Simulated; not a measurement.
**AsH (triplet): the correlation ladder at distance As1–H2 = 5.166 Å, cc-pVTZ**

Aim: climb from Hartree-Fock through coupled cluster and multireference methods for AsH (triplet) at one geometry and basis, and see what each rung misses.

Method: cc-pVTZ, core rule «outside noble gas», up to 14 orbitals frozen; program: unnamed code, Gaussian basis.

To be run: UHF; CCSD(T) on ROHF; CCSD(T) on UHF; BCCD(T) on ROHF; CISD as a restricted active space (open shells left free, so some higher excitations enter); CCSDT(Q) on ROHF; CCSDT(Q) on UHF; CASSCF and MRCISD+Q, 4 electrons in 4 orbitals; CASSCF and NEVPT2, 4 electrons in 4 orbitals; CASSCF and MRCISD+Q, 6 electrons in 5 orbitals; CASSCF and NEVPT2, 6 electrons in 5 orbitals; Full CI.

2 further runs of the same task are left out: 1 for a known fault of the program, 1 that didn't finish. Runs told in other sessions of the task aren't counted.

### 1 What is computed

The geometry derives from a PBE0/def2-TZVP stationary point (not a proven minimum). One bond is set to the value named and the two fragments are kept rigid. No spin-orbit coupling is included. The filled d shell of As may be among the frozen orbitals whatever the setting's name suggests.

2 atoms, charge 0, spin multiplicity 3.

Atoms are counted from 1 here; the program's logs count them from 0.

No contacts short enough for the rule that draws bonds.

In the tables R marks a restricted open-shell determinant and U an unrestricted one; 'pair' is the active space of 4 electrons in 4 orbitals; 'valence' is the active space of 6 electrons in 5 orbitals; energies count from the table's Hartree-Fock row.

### 2 UHF

Contents of in.yaml:

```yaml
crystal:
  periodic: [false, false, false]
  atoms:
    - {symbol: As, position_ang: [0.000000, 0.000000, 0.000000]}
    - {symbol: H, position_ang: [0.000000, 0.000000, 5.166000]}
basis:
  gaussian: {orbitals: cc-pVTZ}
magnetization: {spin_polarized: true, initial_magnetization: 2}
hamiltonian: {xc: hf}
output: {orbitals: {seedname: orbitals}}
```

Command:

```sh
> dft run in.yaml --threads 1 --pin off --events-out ev --progress --plain --max-ram 4096MiB --backend cpu
```

Standard output:

```text
Functional definition: HF
  name "HF"
  cite "Fock, Z. Phys. 61, 126 (1930) doi:10.1007/BF01340294"
  parent pbe
  exchange = exact_x
  correlation = 0
349 factors; integrals over basis functions are off by at most 2.3e-4 eV
mean field evaluation 1: about -60801.6505 eV, gradient 1.1e1 eV
mean field evaluation 2: about -60801.6508 eV, gradient 1.1e1 eV
mean field evaluation 4: about -60806.1616 eV, gradient 7.2e0 eV
mean field evaluation 8: about -60810.2551 eV, gradient 1.6e0 eV
mean field evaluation 16: about -60810.2904 eV, gradient 2.8e-5 eV
mean field evaluation 32: about -60809.3419 eV, gradient 3.4e0 eV
mean field -60810.29039343 eV, -2234.7369532633 hartree, gradient 2.8e-5 eV, S^2 3.000826; 2 other end points of the search recorded, 0 dependent functions left out
reference -60810.29039343 eV, -2234.7369532633 hartree; 18, 16 occupied and 39, 41 virtual orbitals, 349 factors
Total energy: -60810.29039343 eV, -2234.7369532633 hartree
```

It took 0.75 s on 1 thread of AMD EPYC 7R13, shared host.

From the report: ⟨S²⟩ of the determinant 3.001 (pure triplet: 2.00). The determinant of HF (⟨S²⟩ 3.00) is far from a pure spin state, so its energy mixes those of several spin states; that is harmless only where they are near-degenerate.

### 3 CCSD(T) on ROHF

Contents of in.yaml:

```yaml
crystal:
  periodic: [false, false, false]
  atoms:
    - {symbol: As, position_ang: [0.000000, 0.000000, 0.000000]}
    - {symbol: H, position_ang: [0.000000, 0.000000, 5.166000]}
basis:
  gaussian: {orbitals: cc-pVTZ}
magnetization: {spin_polarized: false, initial_magnetization: 2}
correlation: {method: ccsd_t, electrons: outside_noble_gas}
```

Same command.

Standard output, cut to the lines that bear on the results:

```text
Functional definition: HF
  name "HF"
  cite "Fock, Z. Phys. 61, 126 (1930) doi:10.1007/BF01340294"
  parent pbe
[...]
349 factors; integrals over basis functions are off by at most 2.3e-4 eV
[...]
mean field -60807.90477524 eV, -2234.6492834117 hartree, gradient 3.7e-8 eV, S^2 2.000000; 18 other end points of the search recorded, 0 dependent functions left out
[...]
determinant -60807.90477524 eV, -2234.6492834117 hartree, with singles and doubles -60810.90760110 eV, -2234.7596352267 hartree
determinant -60807.90464445 eV, -2234.6492786053 hartree, with singles and doubles -60810.90835534 eV, -2234.7596629446 hartree
determinant -60807.90420989 eV, -2234.6492626356 hartree, with singles and doubles -60810.90648007 eV, -2234.7595940299 hartree
determinant -60805.04166868 eV, -2234.5440661864 hartree, with singles and doubles -60811.00670032 eV, -2234.7632770561 hartree
[...]
determinant -60804.31473006 eV, -2234.5173516847 hartree, with singles and doubles -60810.98098561 eV, -2234.7623320578 hartree
determinant -60804.31473006 eV, -2234.5173516847 hartree, with singles and doubles -60812.60539267 eV, -2234.8220279161 hartree
unrestricted determinant -60810.29039343 eV, -2234.7369532633 hartree, S^2 3.0008
14 core orbitals not correlated: weight in the atoms' cores, before any rotation towards them, 1.000 or more for the frozen orbitals, at most 0.000 for the correlated occupied ones
reference -60805.04166868 eV, -2234.5440661864 hartree; 4, 2 occupied and 39, 41 virtual orbitals, 349 factors
second order -5.50154718 eV of doubles, -0.12112878 eV of singles
cycle   1  -7.56219623 eV  change    7.1e-8 eV  update   1.4e-6
cycle   2  -7.56219508 eV  change    1.1e-6 eV  update   1.2e-6
perturbative correction -0.17062737 eV, -0.0062704403 hartree
WARN: these amplitudes may be one of several solutions (largest doubles amplitude 0.12, level shift 9.76 eV)
Total energy: -60812.77449113 eV, -2234.8282421701 hartree
```

Wall time 12 s (1 thread of AMD EPYC 7R13, shared host).

From the report: correlation -7.7328 eV; T1 0.431; largest double amplitude 0.12. The report flags that the cluster equations may have other roots.

### 4 CCSD(T) on UHF

in.yaml, as its differences from that of step 3:

```diff
@@ -7,3 +7,3 @@
   gaussian: {orbitals: cc-pVTZ}
-magnetization: {spin_polarized: false, initial_magnetization: 2}
+magnetization: {spin_polarized: true, initial_magnetization: 2}
 correlation: {method: ccsd_t, electrons: outside_noble_gas}
```

Launched as before.

Standard output, cut to the lines that bear on the results:

```text
Functional definition: HF
  name "HF"
  cite "Fock, Z. Phys. 61, 126 (1930) doi:10.1007/BF01340294"
  parent pbe
[...]
349 factors; integrals over basis functions are off by at most 2.3e-4 eV
[...]
mean field -60810.29039343 eV, -2234.7369532633 hartree, gradient 1.3e-6 eV, S^2 3.000826; 9 other end points of the search recorded, 0 dependent functions left out
determinant -60810.29039343 eV, -2234.7369532633 hartree, with singles and doubles -60812.62388409 eV, -2234.8227074632 hartree
determinant -60809.49292658 eV, -2234.7076468969 hartree, with singles and doubles -60811.92390630 eV, -2234.7969837541 hartree
determinant -60809.49227644 eV, -2234.7076230048 hartree, with singles and doubles -60811.92277618 eV, -2234.7969422228 hartree
determinant -60808.01567572 eV, -2234.6533589293 hartree, with singles and doubles -60810.91126103 eV, -2234.7597697266 hartree
determinant -60808.01548757 eV, -2234.6533520149 hartree, with singles and doubles -60810.91050846 eV, -2234.7597420703 hartree
determinant -60808.01506336 eV, -2234.6533364256 hartree, with singles and doubles -60810.89407543 eV, -2234.7591381677 hartree
14 core orbitals not correlated: weight in the atoms' cores, before any rotation towards them, 1.000 or more for the frozen orbitals, at most 0.000 for the correlated occupied ones
reference -60810.29039343 eV, -2234.7369532633 hartree; 4, 2 occupied and 39, 41 virtual orbitals, 349 factors
second order -1.94381463 eV of doubles, -0.00000000 eV of singles
cycle   1  -2.32858810 eV  change   -1.7e-1 eV  update   1.2e-2
[...]
cycle   7  -2.33504593 eV  change   -2.3e-6 eV  update   7.0e-6
perturbative correction -0.07742117 eV, -0.0028451756 hartree
Total energy: -60812.70286054 eV, -2234.8256097942 hartree
```

Wall time 3.8 s (1 thread of AMD EPYC 7R13, shared host).

From the report: ⟨S²⟩ of the determinant 3.001 (pure triplet: 2.00); correlation -2.4125 eV; T1 0.003; largest double amplitude 0.05. The determinant of CCSD(T) (⟨S²⟩ 3.00) is far from a pure spin state, so its energy mixes those of several spin states; high orders of coupled cluster remove much of that, low ones don't.

### 5 BCCD(T) on ROHF

Contents of in.yaml:

```yaml
crystal:
  periodic: [false, false, false]
  atoms:
    - {symbol: As, position_ang: [0.000000, 0.000000, 0.000000]}
    - {symbol: H, position_ang: [0.000000, 0.000000, 5.166000]}
basis:
  gaussian: {orbitals: cc-pVTZ}
magnetization: {spin_polarized: false, initial_magnetization: 2}
correlation: {method: bccd_t, electrons: outside_noble_gas}
```

Launched as before.

Standard output, cut to the lines that bear on the results:

```text
Functional definition: HF
  name "HF"
  cite "Fock, Z. Phys. 61, 126 (1930) doi:10.1007/BF01340294"
  parent pbe
[...]
349 factors; integrals over basis functions are off by at most 2.3e-4 eV
[...]
mean field -60807.90477524 eV, -2234.6492834117 hartree, gradient 3.7e-8 eV, S^2 2.000000; 18 other end points of the search recorded, 0 dependent functions left out
[...]
determinant -60807.90477524 eV, -2234.6492834117 hartree, with singles and doubles -60810.90760110 eV, -2234.7596352267 hartree
determinant -60807.90464445 eV, -2234.6492786053 hartree, with singles and doubles -60810.90835534 eV, -2234.7596629446 hartree
determinant -60807.90420989 eV, -2234.6492626356 hartree, with singles and doubles -60810.90648007 eV, -2234.7595940299 hartree
determinant -60805.04166868 eV, -2234.5440661864 hartree, with singles and doubles -60811.00670032 eV, -2234.7632770561 hartree
[...]
determinant -60804.31473006 eV, -2234.5173516847 hartree, with singles and doubles -60810.98098561 eV, -2234.7623320578 hartree
determinant -60804.31473006 eV, -2234.5173516847 hartree, with singles and doubles -60812.60539267 eV, -2234.8220279161 hartree
unrestricted determinant -60810.29039343 eV, -2234.7369532633 hartree, S^2 3.0008
14 core orbitals not correlated: weight in the atoms' cores, before any rotation towards them, 1.000 or more for the frozen orbitals, at most 0.000 for the correlated occupied ones
reference -60805.04166868 eV, -2234.5440661864 hartree; 4, 2 occupied and 39, 41 virtual orbitals, 349 factors
second order -5.50154718 eV of doubles, -0.12112878 eV of singles
cycle   1  -8.06032681 eV  change   -5.0e-1 eV  update   1.1e-1
[...]
cycle  20  -7.56420208 eV  change    2.6e-6 eV  update   9.5e-7
perturbative correction -0.07784185 eV, -0.0028606351 hartree
WARN: these amplitudes may be one of several solutions (largest doubles amplitude 0.05, level shift 9.76 eV)
Total energy: -60812.68371260 eV, -2234.8249061207 hartree
```

It took 13 s on 1 thread of AMD EPYC 7R13, shared host.

From the report: correlation -7.6420 eV; largest double amplitude 0.05. The report flags that the cluster equations may have other roots.

### 6 CISD as a restricted active space (open shells left free, so some higher excitations enter)

in.yaml, as its differences from that of step 5:

```diff
@@ -8,2 +8,2 @@
 magnetization: {spin_polarized: false, initial_magnetization: 2}
-correlation: {method: bccd_t, electrons: outside_noble_gas}
+correlation: {active_space: {ras: {orbitals: [2, 2, 39], electrons: 6, max_holes: 2, max_particles: 2}, fixed_orbitals: true}}
```

Same command.

Standard output, cut to the lines that bear on the results:

```text
Functional definition: HF
  name "HF"
  cite "Fock, Z. Phys. 61, 126 (1930) doi:10.1007/BF01340294"
  parent pbe
[...]
349 factors; integrals over basis functions are off by at most 2.3e-4 eV
[...]
mean field -60807.90477524 eV, -2234.6492834117 hartree, gradient 3.7e-8 eV, S^2 2.000000; 18 other end points of the search recorded, 0 dependent functions left out
reference -60807.90477524 eV, -2234.6492834117 hartree; 18, 16 occupied and 39, 41 virtual orbitals, 349 factors
state -60811.54129732 eV, -2234.7829231334 hartree
Total energy: -60811.54129732 eV, -2234.7829231334 hartree
```

Run time: 5.5 s. Hardware: 1 thread of AMD EPYC 7R13, shared host.

From the report: 14,180 determinants.

### 7 CCSDT(Q) on ROHF

in.yaml, as its differences from that of step 6:

```diff
@@ -8,2 +8,2 @@
 magnetization: {spin_polarized: false, initial_magnetization: 2}
-correlation: {active_space: {ras: {orbitals: [2, 2, 39], electrons: 6, max_holes: 2, max_particles: 2}, fixed_orbitals: true}}
+correlation: {method: ccsdt_q, electrons: outside_noble_gas}
```

Same command.

Standard output, cut to the lines that bear on the results:

```text
Functional definition: HF
  name "HF"
  cite "Fock, Z. Phys. 61, 126 (1930) doi:10.1007/BF01340294"
  parent pbe
[...]
490 factors; integrals over basis functions are off by at most 2.3e-7 eV
[...]
mean field -60807.90477795 eV, -2234.6492835113 hartree, gradient 3.2e-10 eV, S^2 2.000000; 16 other end points of the search recorded, 0 dependent functions left out
[...]
determinant -60807.90477795 eV, -2234.6492835113 hartree, with singles and doubles -60810.90779971 eV, -2234.7596425257 hartree
determinant -60807.90464985 eV, -2234.6492788037 hartree, with singles and doubles -60810.90826467 eV, -2234.7596596124 hartree
determinant -60807.90421327 eV, -2234.6492627599 hartree, with singles and doubles -60810.85253378 eV, -2234.7576115402 hartree
determinant -60805.04167542 eV, -2234.5440664342 hartree, with singles and doubles -60811.00683938 eV, -2234.7632821664 hartree
[...]
determinant -60804.31473154 eV, -2234.5173517391 hartree, with singles and doubles -60810.98099914 eV, -2234.7623325551 hartree
determinant -60804.31473154 eV, -2234.5173517391 hartree, with singles and doubles -60812.60540775 eV, -2234.8220284704 hartree
unrestricted determinant -60810.29039456 eV, -2234.7369533048 hartree, S^2 3.0008
14 core orbitals not correlated: weight in the atoms' cores, before any rotation towards them, 1.000 or more for the frozen orbitals, at most 0.000 for the correlated occupied ones
reference -60805.04167542 eV, -2234.5440664342 hartree; 4, 2 occupied and 39, 41 virtual orbitals, 490 factors
second order -5.50155691 eV of doubles, -0.12112826 eV of singles
cycle   1  -7.56219799 eV  change    1.9e-6 eV  update   3.2e-2
[...]
cycle  26  -7.65750288 eV  change   -2.3e-7 eV  update   1.3e-7
perturbative correction -0.00649442 eV, -0.0002386654 hartree
WARN: these amplitudes may be one of several solutions (largest doubles amplitude 0.13, level shift 9.76 eV)
Total energy: -60812.70567272 eV, -2234.8257131399 hartree
```

Run time: 41 s. Hardware: 1 thread of AMD EPYC 7R13, shared host; peak memory 0.33 GiB.

From the report: correlation -7.6640 eV; T1 0.429; largest double amplitude 0.13. The report flags that the cluster equations may have other roots.

### 8 CCSDT(Q) on UHF

in.yaml, as its differences from that of step 7:

```diff
@@ -7,3 +7,3 @@
   gaussian: {orbitals: cc-pVTZ}
-magnetization: {spin_polarized: false, initial_magnetization: 2}
+magnetization: {spin_polarized: true, initial_magnetization: 2}
 correlation: {method: ccsdt_q, electrons: outside_noble_gas}
```

Launched as before.

Standard output, cut to the lines that bear on the results:

```text
Functional definition: HF
  name "HF"
  cite "Fock, Z. Phys. 61, 126 (1930) doi:10.1007/BF01340294"
  parent pbe
[...]
490 factors; integrals over basis functions are off by at most 2.3e-7 eV
[...]
mean field -60810.29039456 eV, -2234.7369533048 hartree, gradient 2.1e-6 eV, S^2 3.000826; 8 other end points of the search recorded, 0 dependent functions left out
determinant -60810.29039456 eV, -2234.7369533048 hartree, with singles and doubles -60812.62389473 eV, -2234.8227078542 hartree
determinant -60809.49293257 eV, -2234.7076471173 hartree, with singles and doubles -60811.92392258 eV, -2234.7969843522 hartree
determinant -60809.49228057 eV, -2234.7076231567 hartree, with singles and doubles -60811.92280422 eV, -2234.7969432533 hartree
determinant -60808.01567864 eV, -2234.6533590367 hartree, with singles and doubles -60810.91126767 eV, -2234.7597699707 hartree
determinant -60808.01549308 eV, -2234.6533522173 hartree, with singles and doubles -60810.91053774 eV, -2234.7597431464 hartree
determinant -60808.01506695 eV, -2234.6533365573 hartree, with singles and doubles -60810.89685523 eV, -2234.7592403235 hartree
14 core orbitals not correlated: weight in the atoms' cores, before any rotation towards them, 1.000 or more for the frozen orbitals, at most 0.000 for the correlated occupied ones
reference -60810.29039456 eV, -2234.7369533048 hartree; 4, 2 occupied and 39, 41 virtual orbitals, 490 factors
second order -1.94382714 eV of doubles, -0.00000000 eV of singles
cycle   1  -2.25452410 eV  change   -3.1e-1 eV  update   4.5e-2
[...]
cycle  27  -2.42821382 eV  change    9.1e-9 eV  update   6.3e-7
perturbative correction -0.00195043 eV, -0.0000716769 hartree
Total energy: -60812.72055881 eV, -2234.8262601937 hartree
```

Run time: 17 s. Hardware: 1 thread of AMD EPYC 7R13, shared host; peak memory 0.26 GiB.

From the report: ⟨S²⟩ of the determinant 3.001 (pure triplet: 2.00); correlation -2.4302 eV; T1 0.003; largest double amplitude 0.06. The determinant of CCSDT(Q) (⟨S²⟩ 3.00) is far from a pure spin state, so its energy mixes those of several spin states; high orders of coupled cluster remove much of that, low ones don't.

### 9 CASSCF and MRCISD+Q, 4 electrons in 4 orbitals

Contents of in.yaml:

```yaml
crystal:
  periodic: [false, false, false]
  atoms:
    - {symbol: As, position_ang: [0.000000, 0.000000, 0.000000]}
    - {symbol: H, position_ang: [0.000000, 0.000000, 5.166000]}
basis:
  gaussian: {orbitals: cc-pVTZ}
magnetization: {spin_polarized: false, initial_magnetization: 2}
correlation: {method: fic_mrcisd_q, electrons: outside_noble_gas, active_space: {window: {electrons: 4, orbitals: 4}}}
```

The command is unchanged.

Standard output, cut to the lines that bear on the results:

```text
Functional definition: HF
  name "HF"
  cite "Fock, Z. Phys. 61, 126 (1930) doi:10.1007/BF01340294"
  parent pbe
[...]
349 factors; integrals over basis functions are off by at most 2.3e-4 eV
[...]
mean field -60807.90477524 eV, -2234.6492834117 hartree, gradient 1.8e-6 eV, S^2 2.000000; 18 other end points of the search recorded, 0 dependent functions left out
reference -60807.90477524 eV, -2234.6492834117 hartree; 18, 16 occupied and 39, 41 virtual orbitals, 349 factors
state -60810.25999111 eV, -2234.7358359987 hartree
contracted CI cycle   1: correlation 0.00000000 eV, 0.0000000000 hartree, residual 1.10e1 eV
contracted CI cycle   2: correlation -2.28705611 eV, -0.0840477617 hartree, residual 1.09e0 eV
contracted CI cycle   3: correlation -2.31058518 eV, -0.0849124393 hartree, residual 1.98e-1 eV
contracted CI cycle   4: correlation -2.31143906 eV, -0.0849438186 hartree, residual 4.77e-2 eV
contracted CI cycle   5: correlation -2.31148593 eV, -0.0849455412 hartree, residual 9.19e-3 eV
contracted CI cycle   6: correlation -2.31148738 eV, -0.0849455944 hartree, residual 2.38e-3 eV
contracted CI cycle   7: correlation -2.31148747 eV, -0.0849455976 hartree, residual 7.04e-4 eV
state -60810.25999111 eV, -2234.7358359987 hartree; corrected -60812.69795399 eV, -2234.8254294821 hartree
Total energy: -60812.69795399 eV, -2234.8254294821 hartree
```

Wall time 5.5 s (1 thread of AMD EPYC 7R13, shared host).

From the report: 10 determinants; active occupations 1.02, 1.00, 1.00, 0.98.

### 10 CASSCF and NEVPT2, 4 electrons in 4 orbitals

in.yaml, as its differences from that of step 9:

```diff
@@ -8,2 +8,2 @@
 magnetization: {spin_polarized: false, initial_magnetization: 2}
-correlation: {method: fic_mrcisd_q, electrons: outside_noble_gas, active_space: {window: {electrons: 4, orbitals: 4}}}
+correlation: {method: sc_nevpt2, electrons: outside_noble_gas, active_space: {window: {electrons: 4, orbitals: 4}}}
```

The command is unchanged.

Standard output, cut to the lines that bear on the results:

```text
Functional definition: HF
  name "HF"
  cite "Fock, Z. Phys. 61, 126 (1930) doi:10.1007/BF01340294"
  parent pbe
[...]
349 factors; integrals over basis functions are off by at most 2.3e-4 eV
[...]
mean field -60807.90477524 eV, -2234.6492834117 hartree, gradient 1.8e-6 eV, S^2 2.000000; 18 other end points of the search recorded, 0 dependent functions left out
reference -60807.90477524 eV, -2234.6492834117 hartree; 18, 16 occupied and 39, 41 virtual orbitals, 349 factors
state -60810.25999111 eV, -2234.7358359987 hartree
state -60810.25999111 eV, -2234.7358359987 hartree; corrected -60812.24131895 eV, -2234.8086484536 hartree
Total energy: -60812.24131895 eV, -2234.8086484536 hartree
```

It took 5.5 s on 1 thread of AMD EPYC 7R13, shared host.

From the report: 10 determinants; active occupations 1.02, 1.00, 1.00, 0.98.

### 11 CASSCF and MRCISD+Q, 6 electrons in 5 orbitals

Contents of in.yaml:

```yaml
crystal:
  periodic: [false, false, false]
  atoms:
    - {symbol: As, position_ang: [0.000000, 0.000000, 0.000000]}
    - {symbol: H, position_ang: [0.000000, 0.000000, 5.166000]}
basis:
  gaussian: {orbitals: cc-pVTZ}
magnetization: {spin_polarized: false, initial_magnetization: 2}
correlation: {method: fic_mrcisd_q, electrons: outside_noble_gas, active_space: {window: {electrons: 6, orbitals: 5}, shells: [{species: As, l: s, shell: 4}, {species: As, l: p, shell: 4}, {species: H, l: s, shell: 1}]}}
```

The command is unchanged.

Standard output, cut to the lines that bear on the results:

```text
Functional definition: HF
  name "HF"
  cite "Fock, Z. Phys. 61, 126 (1930) doi:10.1007/BF01340294"
  parent pbe
[...]
490 factors; integrals over basis functions are off by at most 2.3e-7 eV
[...]
mean field -60807.90477795 eV, -2234.6492835113 hartree, gradient 2.5e-6 eV, S^2 2.000000; 15 other end points of the search recorded, 0 dependent functions left out
reference -60807.90477795 eV, -2234.6492835113 hartree; 18, 16 occupied and 39, 41 virtual orbitals, 490 factors
state -60810.26001945 eV, -2234.7358370399 hartree
contracted CI cycle   1: correlation 0.00000000 eV, 0.0000000000 hartree, residual 1.10e1 eV
contracted CI cycle   2: correlation -2.26955096 eV, -0.0834044593 hartree, residual 1.35e0 eV
contracted CI cycle   3: correlation -2.31052128 eV, -0.0849100910 hartree, residual 2.16e-1 eV
contracted CI cycle   4: correlation -2.31144388 eV, -0.0849439957 hartree, residual 3.72e-2 eV
contracted CI cycle   5: correlation -2.31147111 eV, -0.0849449966 hartree, residual 9.64e-3 eV
contracted CI cycle   6: correlation -2.31147240 eV, -0.0849450439 hartree, residual 2.54e-3 eV
contracted CI cycle   7: correlation -2.31147249 eV, -0.0849450471 hartree, residual 5.03e-4 eV
state -60810.26001945 eV, -2234.7358370399 hartree; corrected -60812.69796318 eV, -2234.8254298197 hartree
Total energy: -60812.69796318 eV, -2234.8254298197 hartree
Checks for a lower state left out: starts, orbital_swaps
```

Run time: 5.5 s. Hardware: 1 thread of AMD EPYC 7R13, shared host.

From the report: 24 determinants; active occupations 2.00, 1.02, 1.00, 1.00, 0.98.

(Continued in part 2 of 2.)
